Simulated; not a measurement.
# GeH3 (doublet): one geometry, many settings at distance Ge1–H3 = 1.227 Å

Aim: run GeH3 (doublet) at one geometry under a spread of methods and options, and see what each costs and gives.

Method: the settings change from run to run; program: unnamed code, Gaussian basis.

20 further runs of the same task are left out: 13 that didn't finish, 7 set aside as unsound or not needed. Runs told in other sessions of the task aren't counted.

## (1) What is computed

The geometry derives from a PBE0/def2-TZVP stationary point (not a proven minimum). One bond is set to the value named and the two fragments are kept rigid. No spin-orbit coupling is included. The filled d shell of Ge may be among the frozen orbitals whatever the setting's name suggests.

4 atoms, charge 0, spin multiplicity 2.

Atoms are counted from 1 here; the program's logs count them from 0.

Bond lengths: Ge1–H2 1.539 Å, Ge1–H3 1.227 Å, Ge1–H4 1.539 Å. Angles: H2–Ge1–H3 111.2°, H2–Ge1–H4 111.2°, H3–Ge1–H4 111.2°.

## (2) BCCD(T) on ROHF/STO-3G

File in.yaml:

```yaml
crystal:
  periodic: [false, false, false]
  atoms:
    - {symbol: Ge, position_ang: [-0.001987, 0.003403, -0.017468]}
    - {symbol: H, position_ang: [1.462985, 0.020296, 0.453835]}
    - {symbol: H, position_ang: [-0.598596, 1.008830, 0.354960]}
    - {symbol: H, position_ang: [-0.721170, -1.274373, 0.450099]}
basis:
  gaussian: {orbitals: STO-3G}
magnetization: {spin_polarized: false, initial_magnetization: 1}
hamiltonian: {pseudopotentials: {relativity: none}}
correlation: {method: bccd_t, electrons: outside_noble_gas}
```

Run with:

```
dft run in.yaml --threads 1 --pin off --events-out ev --progress --plain --max-ram 2393MiB
```

Log:

```text
Functional definition: HF
  name "HF"
  cite "Fock, Z. Phys. 61, 126 (1930) doi:10.1007/BF01340294"
  parent pbe
  exchange = exact_x
  correlation = 0
217 factors; integrals over basis functions are off by at most 2.2e-5 eV
mean field evaluation 1: about -55876.2951 eV, gradient 6.5e0 eV
mean field evaluation 2: about -55876.2975 eV, gradient 6.5e0 eV
mean field evaluation 4: about -55876.5839 eV, gradient 2.2e-1 eV
mean field evaluation 8: about -55876.5837 eV, gradient 3.0e-6 eV
mean field -55876.58365433 eV, -2053.4265747881 hartree, gradient 3.1e-6 eV, S^2 0.750000; 0 other end points of the search recorded, 0 dependent functions left out
mean field evaluation 16: about -55876.5563 eV, gradient 1.7e0 eV
14 core orbitals not correlated, not the lowest: weight in the atoms' cores, before any rotation towards them, 0.670 or more for the frozen orbitals, at most 0.354 for the correlated occupied ones
reference -55876.58365433 eV, -2053.4265747881 hartree; 4, 3 occupied and 3, 4 virtual orbitals, 217 factors
second order -0.79056960 eV of doubles, -0.00730650 eV of singles
cycle   1  -1.07473242 eV  change   -2.8e-1 eV  update   4.5e-2
cycle   2  -1.23264915 eV  change   -1.6e-1 eV  update   1.8e-2
cycle   3  -1.23350316 eV  change   -8.5e-4 eV  update   3.9e-3
cycle   4  -1.23561206 eV  change   -2.1e-3 eV  update   1.1e-3
cycle   5  -1.23518788 eV  change    4.2e-4 eV  update   3.1e-4
cycle   6  -1.23546445 eV  change   -2.8e-4 eV  update   9.0e-5
cycle   7  -1.23542799 eV  change    3.6e-5 eV  update   2.7e-5
cycle   8  -1.23543089 eV  change   -2.9e-6 eV  update   6.9e-6
perturbative correction -0.00691630 eV, -0.0002541693 hartree
Total energy: -55877.82600152 eV, -2053.4722302052 hartree
```

Run time: 0.3 s. Hardware: 1 thread of Arm Neoverse V2, shared host.

From the report: correlation -1.2423 eV; largest double amplitude 0.07.

## (3) CCSD(T) on UHF/6-31G

File in.yaml:

```yaml
crystal:
  periodic: [false, false, false]
  atoms:
    - {symbol: Ge, position_ang: [-0.001987, 0.003403, -0.017468]}
    - {symbol: H, position_ang: [1.462985, 0.020296, 0.453835]}
    - {symbol: H, position_ang: [-0.598596, 1.008830, 0.354960]}
    - {symbol: H, position_ang: [-0.721170, -1.274373, 0.450099]}
basis:
  gaussian: {orbitals: 6-31G}
magnetization: {spin_polarized: true, initial_magnetization: 1}
correlation: {method: ccsd_t, electrons: outside_noble_gas, diis_vectors: 1}
accuracy: high
```

The command is unchanged.

Log, cut to the lines that bear on the results:

```text
Functional definition: HF
  name "HF"
  cite "Fock, Z. Phys. 61, 126 (1930) doi:10.1007/BF01340294"
  parent pbe
[...]
597 factors; integrals over basis functions are off by at most 3.6e-9 eV
[...]
mean field -56508.84759697 eV, -2076.6618461159 hartree, gradient 2.7e-8 eV, S^2 0.754649; 0 other end points of the search recorded, 0 dependent functions left out
14 core orbitals not correlated: weight in the atoms' cores, before any rotation towards them, 0.995 or more for the frozen orbitals, at most 0.002 for the correlated occupied ones
reference -56508.84759697 eV, -2076.6618461159 hartree; 4, 3 occupied and 17, 18 virtual orbitals, 597 factors
second order -1.29235167 eV of doubles, -0.00000000 eV of singles
cycle   1  -1.61906988 eV  change   -3.3e-1 eV  update   4.7e-2
[...]
cycle  26  -1.78502583 eV  change  -5.4e-11 eV  update  6.9e-10
perturbative correction -0.02045839 eV, -0.0007518320 hartree
Total energy: -56510.65308119 eV, -2076.7281964373 hartree
```

It took 0.72 s on 1 thread of Arm Neoverse V2, shared host.

From the report: ⟨S²⟩ of the determinant 0.755 (pure doublet: 0.75); correlation -1.8055 eV; T1 0.008; largest double amplitude 0.04.

## (4) BCCD(T) on UHF/STO-3G

Changes to in.yaml since step 3:

```diff
@@ -8,5 +8,6 @@
 basis:
-  gaussian: {orbitals: 6-31G}
+  gaussian: {orbitals: STO-3G}
 magnetization: {spin_polarized: true, initial_magnetization: 1}
-correlation: {method: ccsd_t, electrons: outside_noble_gas, diis_vectors: 1}
-accuracy: high
+correlation: {method: bccd_t, electrons: valence}
+scf: {omitted_lower_state_checks: [cluster_reference]}
+output: {forces: true}
```

Same command.

Log, cut to the lines that bear on the results:

```text
Functional definition: HF
  name "HF"
  cite "Fock, Z. Phys. 61, 126 (1930) doi:10.1007/BF01340294"
  parent pbe
[...]
217 factors; integrals over basis functions are off by at most 2.2e-5 eV
[...]
mean field -55876.60574260 eV, -2053.4273865169 hartree, gradient 3.9e-6 eV, S^2 0.754350; 0 other end points of the search recorded, 0 dependent functions left out
9 core orbitals not correlated: weight in the atoms' cores, before any rotation towards them, 1.000 or more for the frozen orbitals, at most 0.000 for the correlated occupied ones
reference -55876.60574260 eV, -2053.4273865169 hartree; 9, 8 occupied and 3, 4 virtual orbitals, 217 factors
second order -0.88532990 eV of doubles, -0.00000000 eV of singles
cycle   1  -1.15965771 eV  change   -2.7e-1 eV  update   4.5e-2
[...]
cycle  10  -1.32467353 eV  change   -1.3e-6 eV  update   2.0e-6
perturbative correction -0.01205672 eV, -0.0004430762 hartree
[...]
Total energy: -55877.94247285 eV, -2053.4765104474 hartree
Atom 0 at    -0.001987     0.003403    -0.017468 Å, force     3.172452    -5.350006    -0.706551 eV/Å
Atom 1 at     1.462985     0.020296     0.453835 Å, force    -1.391473    -0.175217    -0.422291 eV/Å
Atom 2 at    -0.598596     1.008830     0.354960 Å, force    -2.603653     4.387994     1.547346 eV/Å
Atom 3 at    -0.721170    -1.274373     0.450099 Å, force     0.822673     1.137229    -0.418504 eV/Å
Dipole moment:    -0.000474     0.001021    -0.076697 e Å
Checks for a lower state left out: cluster_reference
```

Wall time 0.42 s (1 thread of Arm Neoverse V2, shared host).

From the report: ⟨S²⟩ of the determinant 0.754 (pure doublet: 0.75); correlation -1.3367 eV; largest double amplitude 0.06.

## (5) CISD/6-31G

File in.yaml:

```yaml
crystal:
  periodic: [false, false, false]
  atoms:
    - {symbol: Ge, position_ang: [-0.001987, 0.003403, -0.017468]}
    - {symbol: H, position_ang: [1.462985, 0.020296, 0.453835]}
    - {symbol: H, position_ang: [-0.598596, 1.008830, 0.354960]}
    - {symbol: H, position_ang: [-0.721170, -1.274373, 0.450099]}
basis:
  gaussian: {orbitals: 6-31G}
magnetization: {spin_polarized: false, initial_magnetization: 1}
correlation: {active_space: {ras: {orbitals: [8, 1, 17], electrons: 17, max_holes: 2, max_particles: 2}, fixed_orbitals: true}}
```

The command is unchanged.

Log:

```text
Functional definition: HF
  name "HF"
  cite "Fock, Z. Phys. 61, 126 (1930) doi:10.1007/BF01340294"
  parent pbe
  exchange = exact_x
  correlation = 0
346 factors; integrals over basis functions are off by at most 7.5e-4 eV
mean field evaluation 1: about -56508.3913 eV, gradient 8.5e0 eV
mean field evaluation 2: about -56508.4307 eV, gradient 8.6e0 eV
mean field evaluation 4: about -56508.8181 eV, gradient 1.4e0 eV
mean field evaluation 8: about -56508.8209 eV, gradient 3.3e-4 eV
mean field -56508.82093296 eV, -2076.6608662316 hartree, gradient 1.6e-6 eV, S^2 0.750000; 0 other end points of the search recorded, 0 dependent functions left out
reference -56508.82093296 eV, -2076.6608662316 hartree; 18, 17 occupied and 17, 18 virtual orbitals, 346 factors
state -56514.28846398 eV, -2076.8617942908 hartree
Total energy: -56514.28846398 eV, -2076.8617942908 hartree
```

It took 1.5 s on 1 thread of Arm Neoverse V2, shared host.

From the report: 24,300 determinants.

## (6) BCCD/def2-SVP

Changes to in.yaml since step 5:

```diff
@@ -8,4 +8,5 @@
 basis:
-  gaussian: {orbitals: 6-31G}
+  gaussian: {orbitals: def2-SVP}
 magnetization: {spin_polarized: false, initial_magnetization: 1}
-correlation: {active_space: {ras: {orbitals: [8, 1, 17], electrons: 17, max_holes: 2, max_particles: 2}, fixed_orbitals: true}}
+hamiltonian: {xc: {name: PBE}}
+correlation: {method: bccd, electrons: valence, diis_vectors: 1}
```

Launched as before.

Log, cut to the lines that bear on the results:

```text
Functional definition: PBE
  name "PBE"
  cite "Perdew, Burke & Ernzerhof, Phys. Rev. Lett. 77, 3865 (1996) doi:10.1103/PhysRevLett.77.3865"
  parent pbe
[...]
471 factors; integrals over basis functions are off by at most 1.3e-3 eV
[...]
mean field -56548.10600914 eV, -2078.1045661529 hartree, gradient 5.4e-6 eV, S^2 0.750000; 0 other end points of the search recorded, 0 dependent functions left out
[...]
9 core orbitals not correlated: weight in the atoms' cores, before any rotation towards them, 1.000 or more for the frozen orbitals, at most 0.000 for the correlated occupied ones
reference -56510.72635662 eV, -2076.7308892597 hartree; 9, 8 occupied and 29, 30 virtual orbitals, 471 factors
second order -6.65478304 eV of doubles, -0.48751644 eV of singles
cycle   1  -6.79631380 eV  change    3.2e-1 eV  update   7.1e-2
[...]
cycle  15  -7.12278294 eV  change    1.7e-5 eV  update   4.6e-6
Total energy: -56517.84913956 eV, -2076.9926467048 hartree
```

It took 1.9 s on 1 thread of Arm Neoverse V2, shared host.

From the report: correlation -7.1228 eV; largest double amplitude 0.04.

## (7) CCSD(T)/6-31G*

File in.yaml:

```yaml
crystal:
  periodic: [false, false, false]
  atoms:
    - {symbol: Ge, position_ang: [-0.001987, 0.003403, -0.017468]}
    - {symbol: H, position_ang: [1.462985, 0.020296, 0.453835]}
    - {symbol: H, position_ang: [-0.598596, 1.008830, 0.354960]}
    - {symbol: H, position_ang: [-0.721170, -1.274373, 0.450099]}
basis:
  gaussian: {orbitals: "6-31G*"}
magnetization: {spin_polarized: true, initial_magnetization: 1}
hamiltonian: {xc: {name: r2SCAN}}
correlation: {method: ccsd_t, electrons: all}
output: {forces: true}
```

Launched as before.

Log, cut to the lines that bear on the results:

```text
Functional definition: r2SCAN
  name "r2SCAN"
  cite "Furness, Kaplan, Ning, Perdew & Sun, J. Phys. Chem. Lett. 11, 8208 (2020) doi:10.1021/acs.jpclett.0c02405"
  cite "Furness, Kaplan, Ning, Perdew & Sun, J. Phys. Chem. Lett. 11, 9248 (2020) doi:10.1021/acs.jpclett.0c03077"
  parent r2scan
[...]
406 factors; integrals over basis functions are off by at most 4.0e-4 eV
[...]
mean field -56556.02317694 eV, -2078.3955167032 hartree, gradient 9.5e-7 eV, S^2 0.753451; 0 other end points of the search recorded, 0 dependent functions left out
reference -56509.98675373 eV, -2076.7037093548 hartree; 18, 17 occupied and 23, 24 virtual orbitals, 406 factors
second order -8.60570179 eV of doubles, -0.39655708 eV of singles
cycle   1  -8.06265944 eV  change    9.3e-1 eV  update   7.5e-2
[...]
cycle  11  -8.49725167 eV  change   -5.7e-6 eV  update   1.6e-6
perturbative correction -0.19487349 eV, -0.0071614685 hartree
[...]
Total energy: -56518.67887889 eV, -2077.0231390626 hartree
Atom 0 at    -0.001987     0.003403    -0.017468 Å, force     5.340499    -9.000163    -3.277611 eV/Å
Atom 1 at     1.462985     0.020296     0.453835 Å, force     0.237838    -0.093317    -0.006761 eV/Å
Atom 2 at    -0.598596     1.008830     0.354960 Å, force    -5.546059     9.346910     3.291596 eV/Å
Atom 3 at    -0.721170    -1.274373     0.450099 Å, force    -0.032279    -0.253430    -0.007223 eV/Å
Dipole moment:    -0.043155     0.072712     0.032151 e Å
```

Run time: 17 s. Hardware: 1 thread of Arm Neoverse V2, shared host.

From the report: ⟨S²⟩ of the determinant 0.753 (pure doublet: 0.75); correlation -8.6921 eV; T1 0.009; largest double amplitude 0.03. The orbitals are Kohn-Sham ones, so correlation energy and T1 don't compare with those on Hartree-Fock orbitals.

## (8) All runs side by side

Where basis and cores are those of an earlier FCI/6-31G run (-56510.6591 eV), and the records show the same count of frozen orbitals and kind of state, the miss against it is given; a blank cell means that this couldn't be shown.

| level | correlated | functions | energy (eV) | from FCI (meV) | time |
| --- | --- | --- | --- | --- | --- |
| BCCD(T) on ROHF/STO-3G | outside noble gas | 21 | -55877.8260 |  | 0.3 s |
| CCSD(T) on UHF/6-31G | outside noble gas | 35 | -56510.6531 | 6.0 | 0.72 s |
| BCCD(T) on UHF/STO-3G | valence | 21 | -55877.9425 |  | 0.42 s |
| CISD/6-31G | valence | 35 | -56514.2885 |  | 1.5 s |
| BCCD/def2-SVP (on PBE orbitals) | valence | 47 | -56517.8491 |  | 1.9 s |
| CCSD(T)/6-31G* (on r2SCAN orbitals) | all | 41 | -56518.6789 |  | 17 s |

## (9) Outcome

| quantity | value |
| --- | --- |
| runs | 6 |
| quickest | BCCD(T) on ROHF/STO-3G, 0.3 s |
| slowest | CCSD(T)/6-31G* (on r2SCAN orbitals), 17 s |

In words: Total energies in different bases, with other cores or another treatment of relativity can't be set against each other. «valence» and «outside noble gas» are the program's key words; the logs give how many orbitals each freezes, and for Ga to Kr the 3d shell needn't follow the word's plain sense. CCSD(T)/6-31G* (on r2SCAN orbitals) took 57 times as long as BCCD(T) on ROHF/STO-3G; the jobs differ in more than the method.
